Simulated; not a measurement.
**Molecular dynamics of YbCuSi**

input.yaml

```yaml
crystal:
  lattice:
    - [-4.123539, -7.142179, 0.0]
    - [6.185308, -3.57109, 0.0]
    - [0.0, 0.0, 8.147751]
  atoms:
    - { symbol: Yb, position: [0.74543794, 0.50752814, 0.4910771] }
    - { symbol: Yb, position: [0.75011292, 0.44407633, -0.00626652] }
    - { symbol: Si, position: [0.50917307, 0.34770256, 0.27043953] }
    - { symbol: Si, position: [0.48265777, 0.70437807, 0.62890904] }
    - { symbol: Cu, position: [0.50795714, 0.68846882, 0.30747341] }
    - { symbol: Cu, position: [0.51453692, 0.35357755, 0.75028998] }
    - { symbol: Yb, position: [0.45815956, 0.04318428, 0.51319394] }
    - { symbol: Yb, position: [0.51708782, 0.03921632, 0.01523467] }
    - { symbol: Si, position: [0.29028786, 0.83959493, 0.1958276] }
    - { symbol: Si, position: [0.25944938, 0.17821053, 0.76238067] }
    - { symbol: Cu, position: [0.25429754, 0.17748785, 0.24447472] }
    - { symbol: Cu, position: [0.2658029, 0.82846053, 0.76291833] }
    - { symbol: Yb, position: [0.19557069, 0.48200261, 0.48604064] }
    - { symbol: Yb, position: [0.25127749, 0.51114981, -0.01450454] }
    - { symbol: Si, position: [0.02017523, 0.32829671, 0.20640641] }
    - { symbol: Si, position: [-0.0059982, 0.66660779, 0.74107135] }
    - { symbol: Cu, position: [0.04107718, 0.66523642, 0.26136808] }
    - { symbol: Cu, position: [-0.00614794, 0.33316673, 0.74083459] }
    - { symbol: Yb, position: [0.03319122, 0.00605024, 0.50511332] }
    - { symbol: Yb, position: [0.02687855, -0.04206454, 0.00103783] }
    - { symbol: Si, position: [0.75970413, 0.83851067, 0.1708498] }
    - { symbol: Si, position: [0.74810493, 0.0980417, 0.70608814] }
    - { symbol: Cu, position: [0.74093039, 0.18300913, 0.28007779] }
    - { symbol: Cu, position: [0.71413936, 0.79411782, 0.81782821] }
basis:
  ecutwfc: 420.0
kpoints:
  mp_grid: { grid: [1, 1, 1] }
hamiltonian:
  xc: pbe
scf:
  occupations: { method: fermi_dirac, width: 0.05 }
  lower_state_search: "off"
md:
  timestep: 3.0
  n_steps: 400
  ensemble: nvt_langevin
  temperature: 2400.0
  initial_velocities: maxwell_boltzmann
  seed: 413638
  friction: 0.01
```

Run as:

```bash
$ dft run input.yaml --threads 2 --pin off --max-ram 5120MiB --backend cpu --events-out ev --progress --plain --runs-dir out
```

It goes on from the last frame of an earlier run, with new velocities.

Output, in part (step lines):

```
md step     0: t =     0.00 fs  T =  2300.0 K  F+E_penalty+E_count = -168456.33890736 eV  E_kin = 7.135152 eV  (14 SCF iters)
md step     1: t =     3.00 fs  T =  2361.7 K  F+E_penalty+E_count = -168456.14693967 eV  E_kin = 7.326577 eV  (10 SCF iters)
md step     2: t =     6.00 fs  T =  2127.8 K  F+E_penalty+E_count = -168455.88125123 eV  E_kin = 6.600823 eV  (10 SCF iters)
md step     3: t =     9.00 fs  T =  2004.1 K  F+E_penalty+E_count = -168455.54359962 eV  E_kin = 6.217251 eV  (10 SCF iters)
md step     4: t =    12.00 fs  T =  1938.4 K  F+E_penalty+E_count = -168455.12122771 eV  E_kin = 6.013505 eV  (10 SCF iters)
md step     5: t =    15.00 fs  T =  1847.5 K  F+E_penalty+E_count = -168454.67581000 eV  E_kin = 5.731487 eV  (8 SCF iters)
md step     6: t =    18.00 fs  T =  1748.6 K  F+E_penalty+E_count = -168454.29388389 eV  E_kin = 5.424709 eV  (9 SCF iters)
md step     7: t =    21.00 fs  T =  1569.9 K  F+E_penalty+E_count = -168454.00582511 eV  E_kin = 4.870202 eV  (8 SCF iters)
[... lines left out ...]
md step   400: t =  1200.00 fs  T =  1903.9 K  F+E_penalty+E_count = -168452.78801264 eV  E_kin = 5.906209 eV  (10 SCF iters)
```

The steps, from the saved trajectory:

```
time (fs)  T (K)  potential energy less start (eV)
      0.0   2300                             0.000
     39.0   1174                             3.140
     78.0   2230                             1.739
    117.0   2168                             1.615
    156.0   2142                             3.437
    195.0   2061                             4.745
    234.0   1984                             3.447
    273.0   1869                             0.771
    312.0   2072                            -0.047
    351.0   2152                             0.818
    390.0   1849                             2.161
    429.0   1826                             3.934
    468.0   2509                             3.585
    507.0   2428                             4.714
    546.0   2574                             2.506
    585.0   2556                             1.308
    624.0   2196                             2.261
    663.0   2015                             3.310
    702.0   2107                             3.219
    741.0   2385                             2.799
    780.0   2907                             2.541
    819.0   2788                             4.621
    858.0   2813                             4.746
    897.0   2741                             5.318
    936.0   2954                             5.105
    975.0   2626                             5.764
   1014.0   1907                             6.706
   1053.0   2549                             6.220
   1092.0   2541                             4.554
   1131.0   1693                             5.964
   1170.0   2211                             3.579
```

The run went to its last step. A run of 1.2 ps of so small a system gives no equilibrium averages. Limits of this set-up: coarse k mesh.

Mean squared displacements from the first frame to the last, about the centre of mass: Yb 0.61 Å², Si 0.66 Å², Cu 0.69 Å².

Last frame:

```xyz
24
Lattice="-4.1235 -7.1422 0.0000 6.1853 -3.5711 0.0000 0.0000 0.0000 8.1478" Properties=species:S:1:pos:R:3
Yb -0.621 -7.232 3.760
Yb 0.252 -7.027 -0.212
Si 0.080 -4.691 2.365
Si 2.101 -6.014 5.338
Cu 2.059 -6.065 1.865
Cu -0.254 -4.274 5.145
Yb -2.367 -3.482 3.507
Yb -1.464 -3.236 0.178
Si 4.769 -4.526 2.376
Si 0.231 -2.073 4.915
Cu 0.239 -1.952 2.528
Cu 4.085 -4.657 5.204
Yb 2.508 -3.355 3.525
Yb 1.808 -3.983 -0.155
Si 2.498 -1.568 1.119
Si 4.356 -2.497 6.525
Cu 4.774 -2.240 1.642
Cu 2.185 -1.228 6.985
Yb 0.169 1.069 3.920
Yb 0.265 -0.201 0.011
Si 2.375 -8.124 1.050
Si -2.032 -5.500 6.324
Cu -1.882 -6.015 1.347
Cu 2.440 -8.117 6.612
```

The run took 16 min on 2 threads of Intel(R) Xeon(R) 6975P-C (Granite Rapids) (shared host), peak memory 0.85 GiB.
